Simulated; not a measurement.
**HF on a Si(100) slab cut from the Fd-3m phase: bond length against height over the surface**

How does the energy of HF on a Si(100) slab cut from the Fd-3m phase (16 atoms of substrate and one adsorbate in a 2 × 2 cell) change over two coordinates at once? A grid of runs gives the map.

Method: DFT PBE, scalar-relativistic, plane waves, PAW.

12 further runs of the same task are left out: 1 that didn't finish, 11 set aside as unsound or not needed.

## (1) The starting structure

Symmetry: Fd-3m, No. 227, cubic system. Conventional cell: a = 5.470 Å, b = 5.470 Å, c = 5.470 Å, α = 90.00°, β = 90.00°, γ = 90.00°. Si (site symmetry -43m) has 4 Si at 2.37 Å as nearest neighbours.

Structure file:

```
Si
1.0
     0.00000    2.73488    2.73488
     2.73488    0.00000    2.73488
     2.73488    2.73488    0.00000
Si
2
Cartesian
  2.7349 2.7349 2.7349
  4.1023 4.1023 4.1023
```

It is the result of an earlier relaxation at this level (volume 20.46 Å³/atom; gap on the mesh: 0.62 eV).

## (2) Clean slab, lower half held

The cell repeats along c, and a dipole correction in the vacuum removes the field between the copies.

File input.yaml:

```yaml
crystal:
  lattice:
    - [3.8677061154, 0.0, 0.0]
    - [0.0, 3.8677061154, 0.0]
    - [0.0, 0.0, 18.1023218327]
  atoms:
    - { symbol: Si, position: [0.0, 0.5, 0.3866907276] }
    - { symbol: Si, position: [0.0, 0.0, 0.4622302425] }
    - { symbol: Si, position: [0.5, 0.0, 0.5377697575] }
    - { symbol: Si, position: [0.5, 0.5, 0.6133092724] }
basis:
  ecutwfc: 420
kpoints:
  mp_grid: { grid: [7, 7, 1] }
hamiltonian:
  xc: pbe
scf:
  occupations: { method: gaussian, width: 0.05 }
output:
  forces: true
  eigenvalues: true
relax:
  adjacent_minimum: "off"
  f_tol: 0.03
  max_steps: 50
  constraints: [{ sites: [0, 1] }]
efield:
  axis: 3
  dipole_correction: true
  ramp_width: 0.04
```

Started as:

```console
$ dft run input.yaml --threads 1 --pin off --max-ram 3072MiB --backend cpu --events-out ev --progress --plain --runs-dir out
```

The log of the run:

```text
[... 53 lines left out ...]
SCF 3 converged in 6 iterations: F = -2539.550998 eV  dr2 = 3.17e-9
relax step   3: F+E_penalty+E_count = -2539.55099813 eV  Δ(F+E_penalty+E_count) = -7.204e-4 eV  max|allowed force component| = 8.238e-4 eV/Å  Δτ_max = 0.0135 Å  (6 SCF iters, accepted)
SCF converged after 6 iterations
Free energy (F): -2539.550998 eV
Harris-Foulkes:  -2539.550998 eV  (|F-HF|=5.41e-11)
Internal energy: -2539.545858 eV  (E = F + TS)
E sigma→0 (E₀):  -2539.548428 eV
Entropy (-TS):   -0.005140 eV (-1.285 meV/atom)
Fermi energy:    -1.947082 eV
Dipole field:    D = 0.000714 V/Å  (p = 0.001069 e·Å, saw-weighted, corrected)
Work function:   Φ+ = 5.3417 eV   Φ− = 5.3547 eV
Levels:          The Fermi level and band energies are counted from a zero that moves with the ramp; work functions are not
--- Per-component energies (eV) ---
  E_band       = -97.881160
  E_kinetic    = 151.256841
  E_local      = -2336.691621  (includes V_loc(G=0)·N_el)
  E_nonlocal   = 104.104681
  E_hartree    = 1085.688198
  E_xc         = -215.582028
  E_vxc        = -179.680745  (∫ρ·V_xc dr)
  E_paw        = -2049.389369  (= ΣΔE_a)
  E_vpaw       = -8.247873  (= ΣTr[D̂ρ^β])
  E_aug_tail   = 0.000028  (compensation charges beyond the density's cutoff)
  E_efield     = 0.000000  (sawtooth field / dipole correction)
  E_vefield    = -0.000129  (∫n·V_field dr)
  E_ewald      = 721.067411
  E_smearing   = -0.005140  (= −TS)
  E_closure    = -0.000000  (closes the sum)
  Σ components = -2539.550998   (vs F -2539.550998, Δ=0.00e0)
--- Forces (eV/Å), atoms counted from 1 ---
  atom   1  Si     0.00000000     0.00000000     0.15329654
  atom   2  Si     0.00000000     0.00000000    -0.15385423
  atom   3  Si     0.00000000     0.00000000     0.00082378
  atom   4  Si     0.00000000     0.00000000    -0.00025945
  max |Σ_I F_I| component: 6.64e-6 eV/Å
--- Band table (eV; the first three rows and the last of 16) ---
  k-point 0: bands = ["-12.6659", "-10.5243", "-7.2708", "-3.8139", "-3.6114", "-3.5075", "-2.4375", "-1.4763", "-0.5618", "-0.1110", "0.0649", "1.0381"]
  k-point 1: bands = ["-12.4990", "-10.3387", "-7.4475", "-4.5392", "-4.2158", "-3.4955", "-2.7244", "-1.4486", "-0.4012", "0.1775", "1.0958", "1.2587"]
  k-point 2: bands = ["-12.0241", "-9.7906", "-8.2289", "-5.8703", "-4.8960", "-3.1920", "-2.4287", "-2.2215", "0.0586", "0.5303", "0.8348", "1.7048"]
  k-point 15: bands = ["-9.9727", "-9.1618", "-8.3653", "-7.9704", "-4.9999", "-4.6379", "-2.9072", "-2.8762", "-1.9972", "-1.6145", "0.8179", "1.3822"]
--- Relaxed structure (3 steps of the walk, 3 accepted, 0 SCFs on fresh bases) ---
  F+E_penalty+E_count = -2539.55099813 eV   max|allowed force component| = 8.238e-4 eV/Å
  atoms:
    - { symbol: Si, position: [0.0, 0.5, 0.3866907276] }
    - { symbol: Si, position: [0.0, 0.0, 0.46223024250000005] }
    - { symbol: Si, position: [0.5, 0.0, 0.5397483131598855] }
    - { symbol: Si, position: [0.5, 0.5, 0.6138396052342517] }
```

Wall time 5.3 s (1 thread of AMD EPYC 9R45 (Zen 5), shared host); peak memory 0.46 GiB.

Over 3 steps the energy fell by 0.005 eV, and no atom moved more than 0.04 Å.

Atoms 1, 2, counted from 1, stay fixed.

From the log: work function 5.34 eV.

Plane-averaged electrostatic potential energy of an electron across the slab, counted from the Fermi level:

z (Å), V (eV) and a bar:
```
     1.16       5.36 ##############################
     1.45       5.36 ##############################
     1.74       5.36 ##############################
     2.03       5.36 ##############################
     2.32       5.35 ##############################
     2.90       5.35 ##############################
     3.19       5.35 ##############################
     3.48       5.35 ##############################
     3.77       5.35 ##############################
     4.05       5.34 ##############################
     4.34       5.33 ##############################
     4.63       5.30 ##############################
     4.92       5.23 ##############################
     5.50       4.77 ############################
     5.79       4.12 ###########################
     6.08       2.82 #######################
     6.37       0.19 ################
     6.66      -3.18 ######
     6.95      -5.14 #
     7.24      -4.91 #
     7.53      -3.39 ######
     8.11      -4.75 ##
     8.40      -5.35 
     8.69      -4.30 ###
     8.98      -2.70 #######
     9.27      -3.22 ######
     9.56      -4.89 #
     9.85      -5.38 
    10.14      -4.33 ###
    10.72      -4.27 ###
    11.01      -5.34 
    11.30      -4.52 ##
    11.59      -1.69 ##########
    11.88       1.62 ####################
    12.16       3.51 #########################
    12.45       4.47 ############################
    12.74       4.93 #############################
    13.32       5.25 ##############################
    13.61       5.30 ##############################
    13.90       5.32 ##############################
    14.19       5.33 ##############################
    14.48       5.34 ##############################
    14.77       5.34 ##############################
    15.06       5.34 ##############################
    15.35       5.34 ##############################
    15.93       5.34 ##############################
    16.22       5.34 ##############################
    16.51       5.34 ##############################
    16.80       5.34 ##############################
    17.09       5.34 ##############################
```

## (3) The clean substrate in the cell of the map

File input.yaml:

```yaml
crystal:
  lattice:
    - [7.7354122308, 0.0, 0.0]
    - [0.0, 7.7354122308, 0.0]
    - [0.0, 0.0, 22.1119220869]
  atoms:
    - { symbol: Si, position: [0.0, 0.25, 0.1808978878] }
    - { symbol: Si, position: [0.0, 0.75, 0.1808978878] }
    - { symbol: Si, position: [0.5, 0.25, 0.1808978878] }
    - { symbol: Si, position: [0.5, 0.75, 0.1808978878] }
    - { symbol: Si, position: [0.0, 0.0, 0.2427396673] }
    - { symbol: Si, position: [0.0, 0.5, 0.2427396673] }
    - { symbol: Si, position: [0.5, 0.0, 0.2427396673] }
    - { symbol: Si, position: [0.5, 0.5, 0.2427396673] }
    - { symbol: Si, position: [0.25, 0.0, 0.3062012269] }
    - { symbol: Si, position: [0.25, 0.5, 0.3062012269] }
    - { symbol: Si, position: [0.75, 0.0, 0.3062012269] }
    - { symbol: Si, position: [0.75, 0.5, 0.3062012269] }
    - { symbol: Si, position: [0.25, 0.25, 0.3668573928] }
    - { symbol: Si, position: [0.25, 0.75, 0.3668573928] }
    - { symbol: Si, position: [0.75, 0.25, 0.3668573928] }
    - { symbol: Si, position: [0.75, 0.75, 0.3668573928] }
basis:
  ecutwfc: 420
kpoints:
  mp_grid: { grid: [4, 4, 1] }
hamiltonian:
  xc: pbe
scf:
  occupations: { method: gaussian, width: 0.05 }
output:
  forces: true
  eigenvalues: true
efield:
  axis: 3
  dipole_correction: true
  ramp_width: 0.04
```

Started as:

```console
$ dft run input.yaml --threads 1 --pin off --max-ram 3072MiB --backend cpu --events-out ev --progress --plain --runs-dir out
```

The log of the run:

```text
Warning: RAYON_NUM_THREADS=1 ignored (pool sized by the plan → 1); use --threads N
Engine: dft, x86_64-unknown-linux-gnu
Pseudopotentials: kind: paw
Pseudopotential: Si, paw, valence charge 4, recommended cutoff 420 eV (normal), Si.paw
Functional definition: PBE
  parameter kappa = 0.804
  parameter beta = 0.06672455060314922
  exchange = pbe_x(kappa = kappa, mu = beta*pi^2/3)
  correlation = pbe_c(beta = beta)
Crystal: 16 atoms, lattice volume = 1323.102 Å³
Basis set: ecut = 420 eV, 25797 PW (Γ), exchange–correlation on 108×108×300 points (8 copies of the dense FFT grid, shifted against one another)
Bands: 48, of which v1, the nominal top of the filled ones, is band 32 counted from 1 (31 counted from 0)
Symmetry: 16 space group operations
Space group: Pmm2 (ITA 25), of the structure as read, at distance tolerance 1.1e-4 Å
k-points: 9 of 16
Non-local potential: Si, projectors of the file, l = 0: 2, l = 1: 2, l = 2: 2
PAW form: soft (Blöchl's): semilocal exchange-correlation on the pseudo side does not see the compensation charge
PAW one-centre angular grid: Si, 110 points (default); XC on 64 Gauss nodes
Initial density: superposition of atomic densities (neutral atoms: chi_scale 0, normalization atom), corrected by the library's trained network
Initial wavefunctions: pseudopotential atomic-orbital guess
Functional: x = pbe(κ = 0.804, μ = 0.2195149727645171), c = pbe(β = 0.06672455060314922)
SCF iter   1: F=—  HF=-10158.271762 eV  |F-HF|=—  |Δ(HF+E_count)|=         —  Δρ=1.95e-3  dr2=9.54e-2  ethr=1.77e-3  p=0.006 e·Å  D=8.08e-4 V/Å  ΔV_dip=-0.02 eV  dr2_dipole=7.22e-6  V_vac-E_F(+/−)=5.22/5.24 eV  ⟨swp⟩=9.8  Hψ=2437  notcnv=0  defer=15
efield: sawtooth ramp at fractional position 0.7539 (placed from the atoms, in the widest stretch of the axis that holds none; the zero of the levels goes with the place), width 0.0400; the density the first Hamiltonian is built on has a dipole p = 0.006 e·Å; the dipole correction subtracts the counter field D = 8.08e-4 V/Å, which shifts the + side's vacuum level by -0.02 eV against the − side's; the planar-averaged density in the ramp window peaks in size at 2.0e-6 e/Å³
preconditioner: auto → LDOS  [insulator: Δε(μ)=0.053 eV  Ē_g=6.501 eV  σ=0.050 eV  W_gap=0.53  n_scr=94 (ndim 8)  ℏωp=8.2 eV  f_vac=0.612  D(μ)=6.70/eV (n_scr^D=18)  ε∞_Penn≈2.6  β→1.0]
SCF iter   2: F=—  HF=-10158.256048 eV  |F-HF|=—  |Δ(HF+E_count)|=   1.57e-2  Δρ=7.02e-4  dr2=1.55e-2  ethr=1.49e-4  p=-0.001 e·Å  D=-7.98e-5 V/Å  ΔV_dip=0.00 eV  dr2_dipole=1.16e-3  V_vac-E_F(+/−)=5.30/5.29 eV  ⟨swp⟩=3.0  Hψ=834  notcnv=0  defer=78
SCF iter   3: F=—  HF=-10158.256093 eV  |F-HF|=—  |Δ(HF+E_count)|=   4.46e-5  Δρ=2.17e-4  dr2=1.36e-3  ethr=2.43e-5  p=0.005 e·Å  D=7.10e-4 V/Å  ΔV_dip=-0.02 eV  dr2_dipole=9.28e-5  V_vac-E_F(+/−)=5.27/5.28 eV  ⟨swp⟩=2.6  Hψ=655  notcnv=0  defer=78
SCF iter   4: F=—  HF=-10158.256225 eV  |F-HF|=—  |Δ(HF+E_count)|=   1.32e-4  Δρ=7.78e-5  dr2=1.76e-4  ethr=2.12e-6  p=0.003 e·Å  D=4.08e-4 V/Å  ΔV_dip=-0.01 eV  dr2_dipole=9.86e-6  V_vac-E_F(+/−)=5.27/5.28 eV  ⟨swp⟩=2.2  Hψ=627  notcnv=0  defer=78
SCF iter   5: F=—  HF=-10158.256230 eV  |F-HF|=—  |Δ(HF+E_count)|=   5.02e-6  Δρ=1.81e-5  dr2=1.01e-5  ethr=2.75e-7  p=0.003 e·Å  D=4.66e-4 V/Å  ΔV_dip=-0.01 eV  dr2_dipole=8.17e-7  V_vac-E_F(+/−)=5.27/5.28 eV  ⟨swp⟩=2.2  Hψ=645  notcnv=0  defer=78
SCF iter   6: F=—  HF=-10158.256399 eV  |F-HF|=—  |Δ(HF+E_count)|=   1.69e-4  Δρ=5.89e-6  dr2=1.17e-6  ethr=1.57e-8  p=0.003 e·Å  D=4.37e-4 V/Å  ΔV_dip=-0.01 eV  dr2_dipole=1.17e-7  V_vac-E_F(+/−)=5.27/5.28 eV  ⟨swp⟩=2.7  Hψ=659  notcnv=0  defer=78
SCF iter   7: F=-10158.256400 eV  HF=-10158.256400 eV  |F-HF|=3.91e-8  |Δ(HF+E_count)|=   4.46e-7  Δρ=1.06e-6  dr2=2.84e-8  ethr=1.56e-10  p=0.003 e·Å  D=4.39e-4 V/Å  ΔV_dip=-0.01 eV  dr2_dipole=1.31e-10  V_vac-E_F(+/−)=5.27/5.28 eV  ⟨swp⟩=15.4  Hψ=2854  notcnv=0
SCF 1 converged in 7 iterations: F = -10158.256400 eV  dr2 = 2.84e-8
SCF converged after 7 iterations
Free energy (F): -10158.256400 eV
Harris-Foulkes:  -10158.256400 eV  (|F-HF|=3.91e-8)
Internal energy: -10158.246349 eV  (E = F + TS)
E sigma→0 (E₀):  -10158.251374 eV
Entropy (-TS):   -0.010051 eV (-0.628 meV/atom)
Fermi energy:    -2.489244 eV
Dipole field:    D = 0.000433 V/Å  (p = 0.003168 e·Å, saw-weighted, corrected)
Work function:   Φ+ = 5.2734 eV   Φ− = 5.2830 eV
Levels:          The Fermi level and band energies are counted from a zero that moves with the ramp; work functions are not
--- Per-component energies (eV) ---
  E_band       = -431.483572
  E_kinetic    = 604.970288
  E_local      = -13152.970605  (includes V_loc(G=0)·N_el)
  E_nonlocal   = 416.503370
  E_hartree    = 6225.881625
  E_xc         = -862.383319
  E_vxc        = -718.783021  (∫ρ·V_xc dr)
  E_paw        = -8197.526062  (= ΣΔE_a)
  E_vpaw       = -32.958523  (= ΣTr[D̂ρ^β])
  E_aug_tail   = 0.000113  (compensation charges beyond the density's cutoff)
  E_efield     = 0.000001  (sawtooth field / dipole correction)
  E_vefield    = -0.000180  (∫n·V_field dr)
  E_ewald      = 4807.278240
  E_smearing   = -0.010051  (= −TS)
  E_closure    = 0.000000  (closes the sum)
  Σ components = -10158.256400   (vs F -10158.256400, Δ=0.00e0)
--- Forces (eV/Å), atoms counted from 1 ---
  atom   1  Si    -0.00000000    -0.00000000     0.16805815
  atom   2  Si    -0.00000000    -0.00000000     0.16805815
  atom   3  Si     0.00000000    -0.00000000     0.16805815
  atom   4  Si     0.00000000    -0.00000000     0.16805815
  atom   5  Si    -0.00000000    -0.00000000    -0.23592694
  atom   6  Si    -0.00000000    -0.00000000    -0.23592694
  atom   7  Si    -0.00000000    -0.00000000    -0.23592694
  atom   8  Si     0.00000000     0.00000000    -0.23592694
  atom   9  Si     0.00000000    -0.00000000     0.07638598
  atom  10  Si     0.00000000     0.00000000     0.07638598
  atom  11  Si     0.00000000    -0.00000000     0.07638598
  atom  12  Si     0.00000000    -0.00000000     0.07638598
  atom  13  Si    -0.00000000     0.00000000    -0.00850781
  atom  14  Si    -0.00000000    -0.00000000    -0.00850781
  atom  15  Si    -0.00000000     0.00000000    -0.00850781
  atom  16  Si    -0.00000000     0.00000000    -0.00850781
  max |Σ_I F_I| component: 3.75e-5 eV/Å
--- Band table (eV; the first three rows and the last of 9) ---
  k-point 0: bands = ["-13.2905", "-11.8914", "-11.6933", "-11.6280", "-11.1441", "-10.0504", "-9.9249", "-9.8791", "-9.2904", "-9.1291", "-9.0617", "-8.3352", "-7.8976", "-7.5612", "-7.5319", "-5.3941", "-5.3837", "-4.6879", "-4.4349", "-4.3611", "-4.2400", "-4.1298", "-3.9056", "-3.8763", "-3.7434", "-3.7101", "-3.4547", "-3.4479", "-3.3416", "-3.0554", "-2.5146", "-2.3753", "-2.3718", "-2.0998", "-1.7067", "-1.6966", "-1.1882", "-0.7401", "-0.5532", "-0.3509", "-0.0265", "0.1832", "0.2131", "0.2496", "0.2829", "0.3595", "0.4164", "0.7619"]
  k-point 1: bands = ["-13.1625", "-12.2524", "-11.5563", "-11.4915", "-11.0019", "-10.5094", "-10.4513", "-9.9064", "-9.5184", "-8.4260", "-8.3817", "-8.0257", "-7.5428", "-7.5180", "-7.4685", "-5.5649", "-5.5489", "-5.2668", "-5.0470", "-4.6621", "-4.4903", "-4.4416", "-4.1508", "-3.6069", "-3.5480", "-3.4418", "-3.4215", "-3.3405", "-3.2908", "-3.2643", "-2.7533", "-2.6566", "-2.6512", "-2.0355", "-1.8726", "-1.8613", "-1.0651", "-0.4963", "-0.1833", "-0.1161", "0.0307", "0.2626", "0.6610", "0.7346", "0.7703", "1.3248", "1.3666", "1.3878"]
  k-point 2: bands = ["-12.7924", "-12.7924", "-11.1515", "-11.1515", "-11.0886", "-11.0886", "-10.5802", "-10.5802", "-8.6019", "-8.6019", "-7.6858", "-7.6858", "-7.6842", "-7.6842", "-6.0714", "-6.0714", "-5.5262", "-5.5262", "-5.4207", "-5.4207", "-5.3738", "-5.3738", "-3.9078", "-3.9078", "-3.1584", "-3.1584", "-3.1259", "-3.1259", "-3.1233", "-3.1233", "-2.5894", "-2.5894", "-2.4674", "-2.4674", "-2.4492", "-2.4492", "-0.7075", "-0.7075", "-0.1865", "-0.1865", "0.3337", "0.3337", "1.0022", "1.0022", "1.5148", "1.5148", "1.5613", "1.5613"]
  k-point 8: bands = ["-12.3093", "-12.3093", "-12.3093", "-12.3093", "-10.4948", "-10.4948", "-10.4948", "-10.4948", "-8.2679", "-8.2679", "-8.2679", "-8.2679", "-6.5769", "-6.5769", "-6.5769", "-6.5769", "-5.3861", "-5.3861", "-5.3861", "-5.3861", "-5.3132", "-5.3132", "-5.3132", "-5.3132", "-3.0258", "-3.0258", "-3.0258", "-3.0258", "-2.7775", "-2.7775", "-2.7775", "-2.7775", "-1.8909", "-1.8909", "-1.8909", "-1.8909", "-1.5391", "-1.5391", "-1.5391", "-1.5391", "1.5061", "1.5061", "1.5061", "1.5061", "2.0304", "2.0304", "2.0304", "2.0304"]
```

Wall time 12 s (1 thread of AMD EPYC 9R45 (Zen 5), shared host); peak memory 1.1 GiB.

This gives work function 5.27 eV.

Plane-averaged electrostatic potential energy of an electron across the slab, counted from the Fermi level:

(z (Å), V (eV)): (0.00, 5.28), (0.29, 5.28), (0.59, 5.28), (0.88, 5.28), (1.18, 5.27), (1.47, 5.24), (1.77, 5.20), (2.06, 5.10), (2.36, 4.88), (2.65, 4.42), (2.95, 3.44), (3.24, 1.50), (3.54, -1.90), (3.83, -4.68), (4.13, -5.33), (4.42, -4.06), (4.72, -3.07), (5.01, -4.34), (5.31, -5.42), (5.60, -4.85), (5.90, -3.16), (6.19, -2.92), (6.49, -4.62), (6.78, -5.51), (7.08, -4.72), (7.37, -3.41), (7.67, -4.08), (7.96, -5.35), (8.26, -4.86), (8.55, -2.20), (8.84, 1.25), (9.14, 3.32), (9.43, 4.35), (9.73, 4.84), (10.02, 5.08), (10.32, 5.18), (10.61, 5.23), (10.91, 5.25), (11.20, 5.27), (11.50, 5.27), (11.79, 5.27), (12.09, 5.27), (12.38, 5.27), (12.68, 5.27), (12.97, 5.27), (13.27, 5.27), (13.56, 5.27), (13.86, 5.27)

## (4) The grid

Atoms count from 1 in the order of the input.

HF lies flat over one site of a rigid substrate while its bond length and height are varied.

First coordinate, distance F17-H18: 8 values from 0.830 to 2.830 Å. Second coordinate, height of the HF axis above the plane of Si13: 8 values from 0.80 to 3.60 Å.

Nothing else is relaxed. Points are written as (first, second).

Below, 8 of the grid's runs; all are launched alike.

(Part 1 of 4 ends here.)
